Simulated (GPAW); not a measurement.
Input of a GPAW 26.7.0 run:

Contents of run.py:

```python
from ase import Atoms
from ase.dft.bandgap import bandgap
from ase.io import write
from ase.units import Bohr, GPa
from gpaw import GPAW, PW, setup_paths
from gpaw.elf import elf_from_dft_calculation

setup_paths.insert(0, '.')

atoms = Atoms(['Rh', 'Ru'],
              cell=[[2.7094150211, 0.0, 0.0],
                    [-1.3547075106, 2.3464222377, 0.0],
                    [0.0, 0.0, 4.2983681]],
              scaled_positions=[[0.6666666667, 0.3333333333, 0.0],
                                [0.0, 0.0, 0.5]],
              pbc=True)

calc = GPAW(mode=PW(600),
            xc='PBEsol',
            kpts={'size': (11, 11, 6), 'gamma': True},
            occupations={'name': 'fermi-dirac', 'width': 0.05},
            nbands=29,
            convergence={'density': 1e-05, 'energy': 1e-05},
            maxiter=150,
            txt='gpaw.txt')
atoms.calc = calc
energy = atoms.get_potential_energy()
forces = atoms.get_forces()
stress = atoms.get_stress()
calc.write('gs.gpw')
write('result.traj', atoms)
print(f'Energy: {energy:.6f} eV')
print('Forces (eV/A):')
print(forces.round(4))
print('Stress (GPa):', (stress / GPa).round(3))
print('Fermi level:', round(calc.get_fermi_level(), 4), 'eV')
print(f'Gap: {bandgap(calc)[0]:.4f} eV, direct: {bandgap(calc, direct=True)[0]:.4f} eV')

# fields on the real-space grid
write('density.cube', atoms, data=calc.get_pseudo_density() * Bohr**3)
write('potential.cube', atoms, data=calc.get_electrostatic_potential())
write('elf.cube', atoms, data=elf_from_dft_calculation(calc).data)
```

Potentials or basis: PAW data sets generated in the run's folder for this functional, pw.

Command:

```bash
$ gpaw-setup -f PBEsol Rh Ru
$ OMP_NUM_THREADS=1 python run.py
```

Q: What does it give for the band gap on the k mesh?

A: None (metal or under the smearing width).

Q: What does it give for the pressure?

A: -5.0 GPa.

Stress tensor (GPa, compression positive):
```
-4.96  0.00  0.00
 0.00 -4.96  0.00
 0.00  0.00 -5.06
```

Cost: the PBEsol single point behind this (2 atoms in its input) took 41 s (wall time) on one thread of Arm Neoverse V1. The host was shared with other jobs, which can slow a run.
